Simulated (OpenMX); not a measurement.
# AgAu (R-3m) in OpenMX: reference runs, part 2 of 2

OpenMX 3.8.5. The steps go on from the part before.

## 3. Single point, PBE (atoms moved at random, drawn with an rms of 0.05 Å)

File AgAu.dat:

```
System.CurrrentDirectory             ./
System.Name                          AgAu
DATA.PATH                            ./DFT_DATA13
level.of.stdout                      1
level.of.fileout                     0
Species.Number                       2
<Definition.of.Atomic.Species
  Au  Au7.0-s3p2d2f1         Au_PBE13
  Ag  Ag7.0-s3p2d2           Ag_PBE13
Definition.of.Atomic.Species>

Atoms.Number                         2
Atoms.SpeciesAndCoordinates.Unit     FRAC
<Atoms.SpeciesAndCoordinates
    1  Au    0.4919410000    0.4940020000    0.5193420000   8.500  8.500
    2  Ag    0.0008980000   -0.0058140000    0.0024260000   8.500  8.500
Atoms.SpeciesAndCoordinates>

Atoms.UnitVectors.Unit               Ang
<Atoms.UnitVectors
     1.4575878671    0.8415387474    4.7306410783
    -1.4575878671    0.8415387474    4.7306410783
     0.0000000000   -1.6830774949    4.7306410783
Atoms.UnitVectors>

scf.XcType                           GGA-PBE
scf.SpinPolarization                 off
scf.ElectronicTemperature            580.226
scf.energycutoff                     400.0
scf.maxIter                          100
scf.EigenvalueSolver                 band
scf.Kgrid                            11 11 11
scf.Mixing.Type                      rmm-diisk
scf.Init.Mixing.Weight               0.05
scf.Min.Mixing.Weight                0.001
scf.Max.Mixing.Weight                0.3
scf.Mixing.History                   25
scf.Mixing.StartPulay                8
scf.criterion                        1.0e-8
scf.stress.tensor                    on
MD.Type                              nomd
```

Potentials or basis: OpenMX 2013 PBE set, Au7.0-s3p2d2f1, Ag7.0-s3p2d2, grid cutoff 400 Ry.

On the command line:

```
$ openmx AgAu.dat -nt 1 > AgAu.std
```

AgAu.out:

```text
Required cutoff energy (Ryd) for 3D-grids = 400.0000
      Used cutoff energy (Ryd) for 3D-grids = 402.6097, 402.6097, 402.6097
  Num. of grids of a-, b-, and c-axes = 30, 30, 30

  Num.Grid1.    30
  Num.Grid2.    30
  Num.Grid3.    30

  Cell_Volume =    234.950632322767 (Bohr^3)
  GridVol     =      0.008701875271 (Bohr^3)
  Cell vectors (bohr) of the grid cell (gtv)
    gtv_a =  0.091814722437,  0.053009254712,  0.297987179610
    gtv_b = -0.091814722437,  0.053009254712,  0.297987179610
    gtv_c =  0.000000000000, -0.106018509430,  0.297987179610
    |gtv_a| =  0.316285130149
    |gtv_b| =  0.316285130149
    |gtv_c| =  0.316285130150

***********************************************************

***********************************************************
                  SCF history at MD= 1
***********************************************************

   SCF=   1  NormRD=  1.000000000000  Uele= -32.057210061153
   SCF=   2  NormRD=  0.606348221251  Uele= -32.168340210013
   SCF=   3  NormRD=  0.521854419659  Uele= -32.316784359872
   SCF=   4  NormRD=  0.275610045236  Uele= -32.790700873775
   SCF=   5  NormRD=  0.178164873538  Uele= -32.979200382359
   SCF=   6  NormRD=  0.124011552821  Uele= -33.058970295191
   SCF=   7  NormRD=  0.087585818324  Uele= -33.095372395825
   SCF=   8  NormRD=  0.061846732268  Uele= -33.113533763458
   SCF=   9  NormRD=  0.002954342665  Uele= -33.136383353887
   SCF=  10  NormRD=  0.000435125469  Uele= -33.141162910979
   SCF=  11  NormRD=  0.000060356712  Uele= -33.140784939061
   SCF=  12  NormRD=  0.000017226235  Uele= -33.140764660983
   SCF=  13  NormRD=  0.000022497032  Uele= -33.140760394384
   SCF=  14  NormRD=  0.000000872081  Uele= -33.140761254761
   SCF=  15  NormRD=  0.000000576305  Uele= -33.140761414506
   SCF=  16  NormRD=  0.000000026417  Uele= -33.140761424747
   SCF=  17  NormRD=  0.000000005766  Uele= -33.140761427426

***********************************************************
        Total energy (Hartree) at MD = 1
***********************************************************

  Uele.        -33.140761427426

  Ukin.         89.404993288620
  UH0.       -2821.103516579166
  UH1.           0.011706587298
  Una.         -66.292935963308
  Unl.         -23.770414091781
  Uxc0.        -15.824986219373
  Uxc1.        -15.824986219373
  Ucore.      2633.696058125319
  Uhub.          0.000000000000
  Ucs.           0.000000000000
  Uzs.           0.000000000000
  Uzo.           0.000000000000
  Uef.           0.000000000000
  UvdW           0.000000000000
  Utot.       -219.704081071764

  Note:
[... 19 lines left out ...]
  (see also PRB 72, 045121(2005) for the energy contributions)

  Chemical potential (Hartree)      -0.144120545240

***********************************************************
           Eigenvalues (Hartree) of SCF KS-eq.
***********************************************************

   Chemical Potential (Hatree) =  -0.14412054524014
   Number of States            =  33.99999999999999
   Eigenvalues
              Up-spin           Down-spin

   kloop=0
   k1=  -0.45454 k2=  -0.45455 k3=  -0.45454

    1   -2.23616651505588  -2.23616651505588
    2   -2.23355142679288  -2.23355142679288
    3   -2.23354035847601  -2.23354035847601
    4   -2.18194361448355  -2.18194361448355
    5   -2.17917278149907  -2.17917278149907
    6   -2.17915886124853  -2.17915886124853
[... 17 lines left out ...]
   24    0.70891824363205   0.70891824363205
   25    0.71070294342757   0.71070294342757
   [... 20 higher levels ...]

   kloop=1
   k1=  -0.45454 k2=  -0.45455 k3=  -0.36363

    1   -2.23610579886623  -2.23610579886623
    2   -2.23399502087461  -2.23399502087461
    3   -2.23365587206051  -2.23365587206051
    4   -2.18188224451028  -2.18188224451028
    5   -2.17948620642459  -2.17948620642459
    6   -2.17925349008770  -2.17925349008770
[... 17 lines left out ...]
   24    0.65080411331450   0.65080411331450
   25    0.77724558470881   0.77724558470881
   [... 20 higher levels ...]

   [... 663 further k-points ...]

   kloop=665
   k1=   0.00000 k2=  -0.00000 k3=   0.00000

    1   -2.23644977816933  -2.23644977816933
    2   -2.23370038696534  -2.23370038696534
    3   -2.23368613977399  -2.23368613977399
    4   -2.18186644932453  -2.18186644932453
    5   -2.17928280160723  -2.17928280160723
    6   -2.17926652637670  -2.17926652637670
[... 17 lines left out ...]
   24    0.71774654730134   0.71774654730134
   25    0.71852503735853   0.71852503735853
   [... 20 higher levels ...]

***********************************************************
                   Mulliken populations
***********************************************************

  Total spin moment (muB)   0.000000000

                    Up spin      Down spin     Sum           Diff
      1   Au      8.566814485  8.566814485  17.133628970   0.000000000
      2   Ag      8.433185515  8.433185515  16.866371030   0.000000000

 Sum of MulP: up   =    17.00000 down          =    17.00000
              total=    34.00000 ideal(neutral)=    34.00000

  Decomposed Mulliken populations

    1   Au          Up spin      Down spin     Sum           Diff
            multiple
  s           0    0.412968093  0.412968093   0.825936186   0.000000000
   sum over m      0.412968093  0.412968093   0.825936186   0.000000000
  s           1   -0.007351920 -0.007351920  -0.014703841   0.000000000
   sum over m     -0.007351920 -0.007351920  -0.014703841   0.000000000
  s           2    0.003122621  0.003122621   0.006245241   0.000000000
   sum over m      0.003122621  0.003122621   0.006245241   0.000000000
   sum over m+mul  0.408738793  0.408738793   0.817477587   0.000000000
  px          0    0.990594631  0.990594631   1.981189261   0.000000000
  py          0    0.990589436  0.990589436   1.981178872   0.000000000
  pz          0    0.992811094  0.992811094   1.985622188   0.000000000
   sum over m      2.973995161  2.973995161   5.947990321   0.000000000
  px          1    0.121363808  0.121363808   0.242727616   0.000000000
  py          1    0.121316370  0.121316370   0.242632740   0.000000000
  pz          1    0.106660768  0.106660768   0.213321536   0.000000000
   sum over m      0.349340946  0.349340946   0.698681892   0.000000000
   sum over m+mul  3.323336107  3.323336107   6.646672213   0.000000000
  d3z^2-r^2   0    0.943941755  0.943941755   1.887883510   0.000000000
  dx^2-y^2    0    0.945998599  0.945998599   1.891997197   0.000000000
  dxy         0    0.946031546  0.946031546   1.892063092   0.000000000
  dxz         0    0.960692869  0.960692869   1.921385739   0.000000000
  dyz         0    0.960756556  0.960756556   1.921513113   0.000000000
   sum over m      4.757421325  4.757421325   9.514842650   0.000000000
  d3z^2-r^2   1    0.005008171  0.005008171   0.010016341   0.000000000
  dx^2-y^2    1    0.002579779  0.002579779   0.005159558   0.000000000
  dxy         1    0.002593180  0.002593180   0.005186359   0.000000000
  dxz         1    0.006176034  0.006176034   0.012352068   0.000000000
  dyz         1    0.006176083  0.006176083   0.012352167   0.000000000
   sum over m      0.022533247  0.022533247   0.045066494   0.000000000
   sum over m+mul  4.779954572  4.779954572   9.559909144   0.000000000
  f5z^2-3r^2  0    0.011199258  0.011199258   0.022398516   0.000000000
  f5xz^2-xr^2 0    0.005508120  0.005508120   0.011016239   0.000000000
  f5yz^2-yr^2 0    0.005527117  0.005527117   0.011054234   0.000000000
  fzx^2-zy^2  0    0.008099173  0.008099173   0.016198347   0.000000000
  fxyz        0    0.008113227  0.008113227   0.016226455   0.000000000
  fx^3-3*xy^2 0    0.005396078  0.005396078   0.010792157   0.000000000
  f3yx^2-y^3  0    0.010942039  0.010942039   0.021884077   0.000000000
   sum over m      0.054785013  0.054785013   0.109570025   0.000000000
   sum over m+mul  0.054785013  0.054785013   0.109570025   0.000000000

    2   Ag          Up spin      Down spin     Sum           Diff
            multiple
  s           0    0.346251416  0.346251416   0.692502831   0.000000000
   sum over m      0.346251416  0.346251416   0.692502831   0.000000000
  s           1    0.001940212  0.001940212   0.003880424   0.000000000
   sum over m      0.001940212  0.001940212   0.003880424   0.000000000
  s           2    0.000549326  0.000549326   0.001098653   0.000000000
   sum over m      0.000549326  0.000549326   0.001098653   0.000000000
   sum over m+mul  0.348740954  0.348740954   0.697481908   0.000000000
  px          0    0.999191931  0.999191931   1.998383862   0.000000000
  py          0    0.999188392  0.999188392   1.998376784   0.000000000
  pz          0    0.998761934  0.998761934   1.997523868   0.000000000
   sum over m      2.997142257  2.997142257   5.994284514   0.000000000
  px          1    0.070567883  0.070567883   0.141135767   0.000000000
  py          1    0.070571128  0.070571128   0.141142257   0.000000000
  pz          1    0.083310640  0.083310640   0.166621280   0.000000000
   sum over m      0.224449652  0.224449652   0.448899304   0.000000000
   sum over m+mul  3.221591909  3.221591909   6.443183818   0.000000000
  d3z^2-r^2   0    0.961476826  0.961476826   1.922953652   0.000000000
  dx^2-y^2    0    0.967031056  0.967031056   1.934062112   0.000000000
  dxy         0    0.967064243  0.967064243   1.934128485   0.000000000
  dxz         0    0.964970459  0.964970459   1.929940919   0.000000000
  dyz         0    0.965061525  0.965061525   1.930123050   0.000000000
   sum over m      4.825604109  4.825604109   9.651208218   0.000000000
  d3z^2-r^2   1    0.004805212  0.004805212   0.009610423   0.000000000
  dx^2-y^2    1    0.007236240  0.007236240   0.014472479   0.000000000
  dxy         1    0.007248030  0.007248030   0.014496060   0.000000000
  dxz         1    0.008957869  0.008957869   0.017915739   0.000000000
  dyz         1    0.009001193  0.009001193   0.018002385   0.000000000
   sum over m      0.037248543  0.037248543   0.074497086   0.000000000
   sum over m+mul  4.862852652  4.862852652   9.725705304   0.000000000

***********************************************************
       xyz-coordinates (Ang) and forces (Hartree/Bohr)
***********************************************************

<coordinates.forces
  2
    1    Au    -0.00300  -0.04438   7.12096   0.000386697988  0.000921699121 -0.007395550359
    2    Ag    -1.44780   0.83332   4.71886  -0.000666963122 -0.000643649662  0.005158373619
coordinates.forces>

***********************************************************
       Fractional coordinates of the final structure
***********************************************************

     1     Au     0.49194100000000   0.49400200000000   0.51934200000000
     2     Ag     0.00089800000000   0.99418600000000   0.00242600000000
```

What came out:

```
Pressure               : 8.2 GPa
Band gap on the k mesh : none (metal or under the smearing width)
Mulliken charges       : Au -0.13; Ag +0.13 e
```

Caveat: Mulliken charges move with the basis; the real-space grid is too coarse here: the forces don't sum to zero and aren't listed, and the energy moves when atoms move against the grid; the basis of atomic orbitals isn't converged, which shifts pressures, moduli and gaps.
